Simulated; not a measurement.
# Ti4Pb: a trial structure relaxed, part 2 of 4

The task: take a trial cell of Ti4Pb to zero force and stress.

DFT PBE, scalar-relativistic, plane waves, PAW. The steps go on from the part before.

## (4) Spin check on a coarse mesh

input.yaml reads:

```yaml
crystal:
  lattice:
    - [-3.1131623986, 3.1131623986, 3.1131623986]
    - [3.1131623986, -3.1131623986, 3.1131623986]
    - [3.1131623986, 3.1131623986, -3.1131623986]
  atoms:
    - { symbol: Ti, position: [0.0, 0.5, 0.0], spin: 1.0 }
    - { symbol: Ti, position: [0.5, 0.5, 0.5], spin: 1.0 }
    - { symbol: Ti, position: [0.0, 0.0, 0.5], spin: 1.0 }
    - { symbol: Ti, position: [0.5, 0.0, 0.0], spin: 1.0 }
    - { symbol: Pb, position: [0.0, 0.0, 0.0] }
basis:
  ecutwfc: 420
kpoints:
  mp_grid: { grid: [4, 4, 4] }
hamiltonian:
  xc: pbe
scf:
  occupations: { method: gaussian, width: 0.1 }
  lower_state_search: "off"
output:
  forces: true
  stress: true
  eigenvalues: true
  populations: true
magnetization:
  spin_polarized: true
```

Command:

```console
$ dft run input.yaml --threads 1 --pin off --max-ram 2560MiB --backend cpu --events-out ev --progress --plain --runs-dir out
```

What it wrote (excerpt; [...] marks lines left out):

```text
[...]
SCF converged after 16 iterations
Magnetization: 3.4284 μB (32.7142 up, 29.2858 down)
Absolute magnetization: 3.4648 μB (∫|ρ↑−ρ↓|, with the PAW one-centre terms)
Spin contamination: 0.0312 ħ² per cell (⟨S²⟩ above its minimum at these occupations)
[...]
        0.000000       0.973249      -0.000000
       -0.000000      -0.000000       0.973249
  P = ⅓ Tr σ = 0.9732 GPa (9.732 kbar)
--- Band table (eV; the first three rows and the last of 16) ---
[...]
--- Löwdin populations: 5 sites ---
  site symbol       q [e]    m [muB]
     0     Ti     11.6096     0.8367
     1     Ti     11.6096     0.8367
     2     Ti     11.6096     0.8367
     3     Ti     11.6096     0.8367
     4     Pb     14.8600    -0.0147
  spilling = 0.011316 (of n_electrons = 62.000000)
```

Wall time 9.1 s (1 thread of Arm Neoverse V2, shared host); peak memory 0.41 GiB.

By site:

```tsv
atom	moment in the atom's sphere (μB)	Löwdin electrons
Ti1	0.61	11.61
Ti2	0.61	11.61
Ti3	0.61	11.61
Ti4	0.61	11.61
Pb5	0.00	14.86
```

The Löwdin counts miss 0.70 of the 62 electrons, which the atomic orbitals do not span, so they are no charges.

The same cell is solved with trial moments on Ti. The largest site moment that stays is 0.61 μB and the cell's total 3.43 μB. The workflow keeps spin only above 0.25 μB on a site, so spin is kept from here on.

[end of part 2 of 4]
